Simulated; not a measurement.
# RuCH2+ (doublet): from Hartree-Fock to the top rungs, def2-SVP

Aim: climb from Hartree-Fock through coupled cluster and multireference methods for RuCH2+ (doublet) at one geometry and basis, and see what each rung misses.

Computed with an electronic-structure code, Gaussian basis. Level: def2-SVP, core rule «outside noble gas», up to 5 orbitals frozen.

To be run: UHF; CCSD(T) on ROHF; CCSD(T) on UHF; CISD; CCSDT(Q) on ROHF; CCSDT(Q) on UHF; CASSCF and MRCISD+Q, 9 electrons in 9 orbitals; CASSCF and NEVPT2, 9 electrons in 9 orbitals.

19 further runs of the same task are left out: 8 that didn't finish, 11 set aside as unsound or not needed.

## (1) What is computed

The geometry is a PBE0/def2-TZVP stationary point (not a proven minimum) of the parent state, kept for this charge and spin. No spin-orbit coupling is included. Elements past krypton take def2 core potentials.

4 atoms, charge 1, spin multiplicity 2.

Atoms are counted from 1 here; the program's logs count them from 0.

Bond lengths: Ru1–C2 1.837 Å, C2–H3 1.095 Å, C2–H4 1.095 Å. Angles: Ru1–C2–H3 121.9°, Ru1–C2–H4 121.9°, H3–C2–H4 116.3°.

In the tables R marks a restricted open-shell determinant and U an unrestricted one; 'frontier' is the active space of 9 electrons in 9 orbitals; energies count from the table's Hartree-Fock row.

## (2) UHF

The input, in.yaml:

```yaml
crystal:
  periodic: [false, false, false]
  atoms:
    - {symbol: Ru, position_ang: [0.000000, 0.000000, 0.234043]}
    - {symbol: C, position_ang: [0.000000, 0.000000, -1.603363]}
    - {symbol: H, position_ang: [0.000000, -0.930204, -2.181314]}
    - {symbol: H, position_ang: [0.000000, 0.930204, -2.181314]}
basis:
  gaussian: {orbitals: def2-SVP}
total_charge: 1
magnetization: {spin_polarized: true, initial_magnetization: 1}
hamiltonian: {xc: hf}
output: {orbitals: {seedname: orbitals}}
```

The run is started by

```
> dft run in.yaml --threads 1 --pin off --events-out ev --progress --plain --max-ram 2393MiB
```

Log, cut to the lines that bear on the results:

```text
Functional definition: HF
  name "HF"
  cite "Fock, Z. Phys. 61, 126 (1930) doi:10.1007/BF01340294"
  parent pbe
[...]
586 factors; integrals over basis functions are off by at most 1.1e-3 eV
[...]
mean field -3612.93349481 eV, -132.7728569999 hartree, gradient 2.1e-6 eV, S^2 1.930853; 16 other end points of the search recorded, 0 dependent functions left out
reference -3612.93349481 eV, -132.7728569999 hartree; 12, 11 occupied and 43, 44 virtual orbitals, 586 factors
Total energy: -3612.93349481 eV, -132.7728569999 hartree
```

Run time: 42 s. Hardware: 1 thread of AMD EPYC, shared host.

From the report: ⟨S²⟩ of the determinant 1.931 (pure doublet: 0.75). The determinant is far from a pure spin state, so its energy mixes those of several spin states (harmless only where they are near-degenerate, as at dissociation).

## (3) CCSD(T) on ROHF

Edit in.yaml of step 2 so:

```diff
@@ -10,4 +10,3 @@
 total_charge: 1
-magnetization: {spin_polarized: true, initial_magnetization: 1}
-hamiltonian: {xc: hf}
-output: {orbitals: {seedname: orbitals}}
+magnetization: {spin_polarized: false, initial_magnetization: 1}
+correlation: {method: ccsd_t, electrons: outside_noble_gas}
```

Launched as before.

Log, cut to the lines that bear on the results:

```text
Functional definition: HF
  name "HF"
  cite "Fock, Z. Phys. 61, 126 (1930) doi:10.1007/BF01340294"
  parent pbe
[...]
586 factors; integrals over basis functions are off by at most 1.1e-3 eV
[...]
mean field -3612.01560432 eV, -132.7391251466 hartree, gradient 3.5e-9 eV, S^2 0.750000; 33 other end points of the search recorded, 0 dependent functions left out
[...]
determinant -3612.01560432 eV, -132.7391251466 hartree, with singles and doubles -3621.04576819 eV, -133.0709775482 hartree
determinant -3612.00817363 eV, -132.7388520737 hartree, with singles and doubles -3621.02480156 eV, -133.0702070384 hartree
determinant -3611.03482554 eV, -132.7030821912 hartree, with singles and doubles -3620.39363351 eV, -133.0470120405 hartree
determinant -3610.83236339 eV, -132.6956418445 hartree, with singles and doubles -3619.40244370 eV, -133.0105864869 hartree
[...]
determinant -3608.63541611 eV, -132.6149055212 hartree, with singles and doubles -3616.79532177 eV, -132.9147765230 hartree
determinant -3612.01560432 eV, -132.7391251466 hartree, with singles and doubles -3621.05820617 eV, -133.0714346353 hartree
determinant -3612.00817363 eV, -132.7388520737 hartree, with singles and doubles -3621.03728064 eV, -133.0706656361 hartree
unrestricted determinant -3612.93349481 eV, -132.7728569999 hartree, S^2 1.9309
5 core orbitals not correlated: weight in the atoms' cores, before any rotation towards them, 0.998 or more for the frozen orbitals, at most 0.001 for the correlated occupied ones
reference -3612.01560432 eV, -132.7391251466 hartree; 7, 6 occupied and 43, 44 virtual orbitals, 586 factors
second order -8.25944015 eV of doubles, -0.00756002 eV of singles
cycle   1  -9.04260634 eV  change   -4.5e-6 eV  update   4.5e-6
perturbative correction -0.48605910 eV, -0.0178623425 hartree
Total energy: -3621.54426976 eV, -133.0892971428 hartree
```

It took 3.3 min on 1 thread of AMD EPYC, shared host.

From the report: correlation -9.5287 eV; T1 0.068; largest double amplitude 0.13.

## (4) CCSD(T) on UHF

Edit in.yaml of step 3 so:

```diff
@@ -10,3 +10,3 @@
 total_charge: 1
-magnetization: {spin_polarized: false, initial_magnetization: 1}
+magnetization: {spin_polarized: true, initial_magnetization: 1}
 correlation: {method: ccsd_t, electrons: outside_noble_gas}
```

The command is unchanged.

Log, cut to the lines that bear on the results:

```text
Functional definition: HF
  name "HF"
  cite "Fock, Z. Phys. 61, 126 (1930) doi:10.1007/BF01340294"
  parent pbe
[...]
586 factors; integrals over basis functions are off by at most 1.1e-3 eV
[...]
mean field -3612.93349481 eV, -132.7728569999 hartree, gradient 3.4e-6 eV, S^2 1.930852; 64 other end points of the search recorded, 0 dependent functions left out
determinant -3612.93349481 eV, -132.7728569999 hartree, with singles and doubles -3621.07636219 eV, -133.0721018569 hartree
determinant -3612.75323584 eV, -132.7662326049 hartree, with singles and doubles -3621.04650621 eV, -133.0710046698 hartree
determinant -3612.62399073 eV, -132.7614829347 hartree, with singles and doubles -3620.60562233 eV, -133.0548024859 hartree
determinant -3612.61964980 eV, -132.7613234085 hartree, with singles and doubles -3620.59639509 eV, -133.0544633913 hartree
[...]
determinant -3612.07926295 eV, -132.7414645582 hartree, with singles and doubles -3621.04886679 eV, -133.0710914194 hartree
determinant -3612.03734551 eV, -132.7399241207 hartree, with singles and doubles -3621.05841659 eV, -133.0714423681 hartree
determinant -3612.03734551 eV, -132.7399241207 hartree, with singles and doubles -3621.08300476 eV, -133.0723459666 hartree
5 core orbitals not correlated: weight in the atoms' cores, before any rotation towards them, 0.998 or more for the frozen orbitals, at most 0.001 for the correlated occupied ones
reference -3612.93349481 eV, -132.7728569999 hartree; 7, 6 occupied and 43, 44 virtual orbitals, 586 factors
second order -7.01565965 eV of doubles, -0.00000000 eV of singles
cycle   1  -8.19893117 eV  change   -1.5e-6 eV  update   4.7e-6
[...]
cycle   3  -8.19894092 eV  change   -4.8e-6 eV  update   2.6e-6
perturbative correction -0.37722848 eV, -0.0138628908 hartree
Total energy: -3621.50966420 eV, -133.0880254121 hartree
```

It took 4.2 min on 1 thread of AMD EPYC, shared host.

From the report: ⟨S²⟩ of the determinant 1.931 (pure doublet: 0.75); correlation -8.5762 eV; T1 0.081; largest double amplitude 0.10. The determinant is far from a pure spin state, so its energy mixes those of several spin states (harmless only where they are near-degenerate, as at dissociation).

## (5) CISD

Edit in.yaml of step 4 so:

```diff
@@ -10,3 +10,3 @@
 total_charge: 1
-magnetization: {spin_polarized: true, initial_magnetization: 1}
-correlation: {method: ccsd_t, electrons: outside_noble_gas}
+magnetization: {spin_polarized: false, initial_magnetization: 1}
+correlation: {active_space: {ras: {orbitals: [6, 1, 43], electrons: 13, max_holes: 2, max_particles: 2}, fixed_orbitals: true}}
```

Launched as before.

Log, cut to the lines that bear on the results:

```text
Functional definition: HF
  name "HF"
  cite "Fock, Z. Phys. 61, 126 (1930) doi:10.1007/BF01340294"
  parent pbe
[...]
586 factors; integrals over basis functions are off by at most 1.1e-3 eV
[...]
mean field -3612.01560432 eV, -132.7391251466 hartree, gradient 3.5e-9 eV, S^2 0.750000; 24 other end points of the search recorded, 0 dependent functions left out
reference -3612.01560432 eV, -132.7391251466 hartree; 12, 11 occupied and 43, 44 virtual orbitals, 586 factors
state -3619.99645428 eV, -133.0324159732 hartree
Total energy: -3619.99645428 eV, -133.0324159732 hartree
```

It took 51 s on 1 thread of AMD EPYC, shared host.

From the report: 45,284 determinants.

## (6) CCSDT(Q) on ROHF

Edit in.yaml of step 5 so:

```diff
@@ -11,2 +11,2 @@
 magnetization: {spin_polarized: false, initial_magnetization: 1}
-correlation: {active_space: {ras: {orbitals: [6, 1, 43], electrons: 13, max_holes: 2, max_particles: 2}, fixed_orbitals: true}}
+correlation: {method: ccsdt_q, electrons: outside_noble_gas}
```

The command is unchanged.

Log, cut to the lines that bear on the results:

```text
Functional definition: HF
  name "HF"
  cite "Fock, Z. Phys. 61, 126 (1930) doi:10.1007/BF01340294"
  parent pbe
[...]
1027 factors; integrals over basis functions are off by at most 1.9e-7 eV
[...]
mean field -3612.01565491 eV, -132.7391270057 hartree, gradient 3.5e-9 eV, S^2 0.750000; 33 other end points of the search recorded, 0 dependent functions left out
[...]
determinant -3612.01565491 eV, -132.7391270057 hartree, with singles and doubles -3621.04580597 eV, -133.0709789362 hartree
determinant -3612.00822551 eV, -132.7388539803 hartree, with singles and doubles -3621.02484152 eV, -133.0702085072 hartree
determinant -3611.03488157 eV, -132.7030842505 hartree, with singles and doubles -3620.39367206 eV, -133.0470134572 hartree
determinant -3610.83240729 eV, -132.6956434577 hartree, with singles and doubles -3619.40248544 eV, -133.0105880209 hartree
[...]
determinant -3608.63545890 eV, -132.6149070935 hartree, with singles and doubles -3616.79536824 eV, -132.9147782309 hartree
determinant -3612.01565491 eV, -132.7391270057 hartree, with singles and doubles -3621.05824422 eV, -133.0714360337 hartree
determinant -3612.00822551 eV, -132.7388539803 hartree, with singles and doubles -3621.03731925 eV, -133.0706670554 hartree
[...]
unrestricted determinant -3612.93354530 eV, -132.7728588556 hartree, S^2 1.9309
5 core orbitals not correlated: weight in the atoms' cores, before any rotation towards them, 0.998 or more for the frozen orbitals, at most 0.001 for the correlated occupied ones
reference -3612.01565491 eV, -132.7391270057 hartree; 7, 6 occupied and 43, 44 virtual orbitals, 1027 factors
second order -8.25945132 eV of doubles, -0.00755994 eV of singles
cycle   1  -8.19370133 eV  change    7.4e-2 eV  update   1.7e-1
[...]
cycle  45  -9.55037569 eV  change    1.9e-7 eV  update   1.1e-6
perturbative correction -0.05731779 eV, -0.0021063898 hartree
Total energy: -3621.62334839 eV, -133.0922032287 hartree
```

Run time: 10 min. Hardware: 1 thread of AMD EPYC, shared host; peak memory 1.5 GiB.

From the report: correlation -9.6077 eV; T1 0.068; largest double amplitude 0.16.

## (7) CCSDT(Q) on UHF

Edit in.yaml of step 6 so:

```diff
@@ -10,3 +10,3 @@
 total_charge: 1
-magnetization: {spin_polarized: false, initial_magnetization: 1}
+magnetization: {spin_polarized: true, initial_magnetization: 1}
 correlation: {method: ccsdt_q, electrons: outside_noble_gas}
```

Launched as before.

Log, cut to the lines that bear on the results:

```text
Functional definition: HF
  name "HF"
  cite "Fock, Z. Phys. 61, 126 (1930) doi:10.1007/BF01340294"
  parent pbe
[...]
1027 factors; integrals over basis functions are off by at most 1.9e-7 eV
[...]
mean field -3612.93354530 eV, -132.7728588556 hartree, gradient 1.6e-6 eV, S^2 1.930851; 64 other end points of the search recorded, 0 dependent functions left out
determinant -3612.93354530 eV, -132.7728588556 hartree, with singles and doubles -3621.07639824 eV, -133.0721031815 hartree
determinant -3612.75328733 eV, -132.7662344973 hartree, with singles and doubles -3621.04654459 eV, -133.0710060801 hartree
determinant -3612.62403989 eV, -132.7614847414 hartree, with singles and doubles -3620.60565688 eV, -133.0548037556 hartree
determinant -3612.61969796 eV, -132.7613251784 hartree, with singles and doubles -3620.59642545 eV, -133.0544645069 hartree
[...]
determinant -3612.07931750 eV, -132.7414665629 hartree, with singles and doubles -3621.04890546 eV, -133.0710928405 hartree
determinant -3612.03739758 eV, -132.7399260342 hartree, with singles and doubles -3621.05845636 eV, -133.0714438296 hartree
determinant -3612.03739758 eV, -132.7399260342 hartree, with singles and doubles -3621.08304220 eV, -133.0723473425 hartree
5 core orbitals not correlated: weight in the atoms' cores, before any rotation towards them, 0.998 or more for the frozen orbitals, at most 0.001 for the correlated occupied ones
reference -3612.93354530 eV, -132.7728588556 hartree; 7, 6 occupied and 43, 44 virtual orbitals, 1027 factors
second order -7.01565634 eV of doubles, -0.00000000 eV of singles
cycle   1  -7.31917225 eV  change   -3.0e-1 eV  update   1.2e-1
[...]
cycle   5  -8.68152542 eV  change   -3.3e-7 eV  update   3.4e-7
perturbative correction -0.06730896 eV, -0.0024735587 hartree
Total energy: -3621.68237969 eV, -133.0943725890 hartree
```

Run time: 16 min. Hardware: 1 thread of AMD EPYC, shared host; peak memory 1.3 GiB.

From the report: ⟨S²⟩ of the determinant 1.931 (pure doublet: 0.75); correlation -8.7488 eV; T1 0.092; largest double amplitude 0.20. The determinant is far from a pure spin state, so its energy mixes those of several spin states (harmless only where they are near-degenerate, as at dissociation).

## (8) CASSCF and MRCISD+Q, 9 electrons in 9 orbitals

Edit in.yaml of step 7 so:

```diff
@@ -10,3 +10,3 @@
 total_charge: 1
-magnetization: {spin_polarized: true, initial_magnetization: 1}
-correlation: {method: ccsdt_q, electrons: outside_noble_gas}
+magnetization: {spin_polarized: false, initial_magnetization: 1}
+correlation: {method: fic_mrcisd_q, electrons: outside_noble_gas, active_space: {window: {electrons: 9, orbitals: 9}}}
```

Launched as before.

Log, cut to the lines that bear on the results:

```text
Functional definition: HF
  name "HF"
  cite "Fock, Z. Phys. 61, 126 (1930) doi:10.1007/BF01340294"
  parent pbe
[...]
586 factors; integrals over basis functions are off by at most 1.1e-3 eV
[...]
mean field -3612.01560432 eV, -132.7391251466 hartree, gradient 2.4e-6 eV, S^2 0.750000; 23 other end points of the search recorded, 0 dependent functions left out
reference -3612.01560432 eV, -132.7391251466 hartree; 12, 11 occupied and 43, 44 virtual orbitals, 586 factors
state -3615.65397917 eV, -132.8728329562 hartree
contracted CI cycle   1: correlation 0.00000000 eV, 0.0000000000 hartree, residual 2.33e1 eV
contracted CI cycle   2: correlation -5.25557484 eV, -0.1931388130 hartree, residual 3.64e0 eV
contracted CI cycle   3: correlation -5.42631598 eV, -0.1994134340 hartree, residual 9.89e-1 eV
contracted CI cycle   4: correlation -5.44321153 eV, -0.2000343342 hartree, residual 4.50e-1 eV
[...]
contracted CI cycle   6: correlation -5.92042360 eV, -0.2175715542 hartree, residual 6.28e-2 eV
contracted CI cycle   7: correlation -5.92049023 eV, -0.2175740030 hartree, residual 2.52e-2 eV
contracted CI cycle   8: correlation -5.92049971 eV, -0.2175743512 hartree, residual 8.59e-3 eV
contracted CI cycle   9: correlation -5.92050083 eV, -0.2175743926 hartree, residual 3.16e-3 eV
contracted CI cycle  10: correlation -5.92050098 eV, -0.2175743981 hartree, residual 1.08e-3 eV
state -3615.18402143 eV, -132.8555623277 hartree; corrected -3621.55433994 eV, -133.0896672152 hartree
state -3615.18402143 eV, -132.8555623277 hartree; corrected -3621.55433994 eV, -133.0896672152 hartree
the orbitals are reached from a further start. From the first start the search ends at -3615.65297487 eV, -132.8727960489 hartree
WARN: the results are in doubt because another end's mean lies 0.470 eV lower, and its corrected mean 0.045 eV higher
Total energy: -3621.55433994 eV, -133.0896672152 hartree
In doubt: another end's mean lies 0.470 eV lower, and its corrected mean 0.045 eV higher
```

It took 1.8 min on 1 thread of AMD EPYC, shared host; peak memory 0.39 GiB.

From the report: 3,996 determinants; active occupations 1.98, 1.98, 1.92, 1.85, 1.00, 0.16, 0.08, 0.01, 0.01. Mind the lines of doubt at the end of the log.

## (9) CASSCF and NEVPT2, 9 electrons in 9 orbitals

Edit in.yaml of step 8 so:

```diff
@@ -11,2 +11,2 @@
 magnetization: {spin_polarized: false, initial_magnetization: 1}
-correlation: {method: fic_mrcisd_q, electrons: outside_noble_gas, active_space: {window: {electrons: 9, orbitals: 9}}}
+correlation: {method: sc_nevpt2, electrons: outside_noble_gas, active_space: {window: {electrons: 9, orbitals: 9}}}
```

Same command.

Log, cut to the lines that bear on the results:

```text
Functional definition: HF
  name "HF"
  cite "Fock, Z. Phys. 61, 126 (1930) doi:10.1007/BF01340294"
  parent pbe
[...]
586 factors; integrals over basis functions are off by at most 1.1e-3 eV
[...]
mean field -3612.01560432 eV, -132.7391251466 hartree, gradient 2.4e-6 eV, S^2 0.750000; 23 other end points of the search recorded, 0 dependent functions left out
reference -3612.01560432 eV, -132.7391251466 hartree; 12, 11 occupied and 43, 44 virtual orbitals, 586 factors
state -3615.65397917 eV, -132.8728329562 hartree
state -3615.65397917 eV, -132.8728329562 hartree; corrected -3620.73984181 eV, -133.0597349610 hartree
state -3615.18402143 eV, -132.8555623277 hartree
state -3615.18402143 eV, -132.8555623277 hartree; corrected -3620.60888736 eV, -133.0549224738 hartree
state -3615.65397917 eV, -132.8728329562 hartree; corrected -3620.73984181 eV, -133.0597349610 hartree
Total energy: -3620.73984181 eV, -133.0597349610 hartree
```

Wall time 67 s (1 thread of AMD EPYC, shared host).

From the report: 3,996 determinants; active occupations 1.98, 1.98, 1.92, 1.84, 1.00, 0.16, 0.08, 0.02, 0.02.

## (10) The ladder

No level here is safe as a reference; RCCSDT(Q) serves as a yardstick only. Rows without a time come out of other runs: HF, MP2 and CCSD of CCSD(T), CCSDT of CCSDT(Q), CASSCF and MRCISD of the multireference runs.

| method | energy from the lowest RHF (kJ/mol) | from RCCSDT(Q) (kJ/mol) | time |
| --- | --- | --- | --- |
| RHF | 0.0 | +927.0 |  |
| UHF | -88.6 | +838.4 |  |
| RMP2 | -797.6 | +129.4 |  |
| UMP2 | -765.5 | +161.5 |  |
| RCCSD | -872.5 | +54.5 |  |
| UCCSD | -879.6 | +47.4 |  |
| RCCSD(T) | -919.4 | +7.6 | 3.3 min |
| UCCSD(T) | -916.0 | +11.0 | 4.2 min |
| RCCSDT | -921.5 | +5.5 |  |
| UCCSDT | -926.2 | +0.8 |  |
| RCCSDT(Q) | -927.0 | 0 | 10 min |
| UCCSDT(Q) | -932.7 | -5.7 | 16 min |
| CASSCF frontier | -351.0 | +576.0 |  |
| NEVPT2 frontier | -841.8 | +85.2 | 67 s |

Among the levels timed on like hardware and quicker than the yardstick, those that no quicker one beats, quickest first: NEVPT2 frontier (67 s, +85.2 kJ/mol); RCCSD(T) (3.3 min, +7.6 kJ/mol).

Not comparable, so not listed: CISD; CASSCF and MRCISD+Q, 9 electrons in 9 orbitals (they don't share determinant, frozen orbitals or solution with the rows shown, or repeat one).

## (11) Summary of results

```
                      quantity          value
RCCSDT(Q) below the RHF energy     -9.6077 eV
           RMP2 from RCCSDT(Q)  +129.4 kJ/mol
           UMP2 from RCCSDT(Q)  +161.5 kJ/mol
          RCCSD from RCCSDT(Q)   +54.5 kJ/mol
       RCCSD(T) from RCCSDT(Q)    +7.6 kJ/mol
       UCCSD(T) from RCCSDT(Q)   +11.0 kJ/mol
      UCCSDT(Q) from RCCSDT(Q)    -5.7 kJ/mol
NEVPT2 frontier from RCCSDT(Q)   +85.2 kJ/mol
                 T1 diagnostic          0.068
```

**Reading.** RCCSD(T) misses by +7.6 kJ/mol, 0.8 % of the correlation energy. CCSD(T) misses by +7.6 kJ/mol on the restricted determinant and by +11.0 kJ/mol on the unrestricted one; the two need not hold the same state or core. Warnings: spin contamination; large T1 diagnostic.
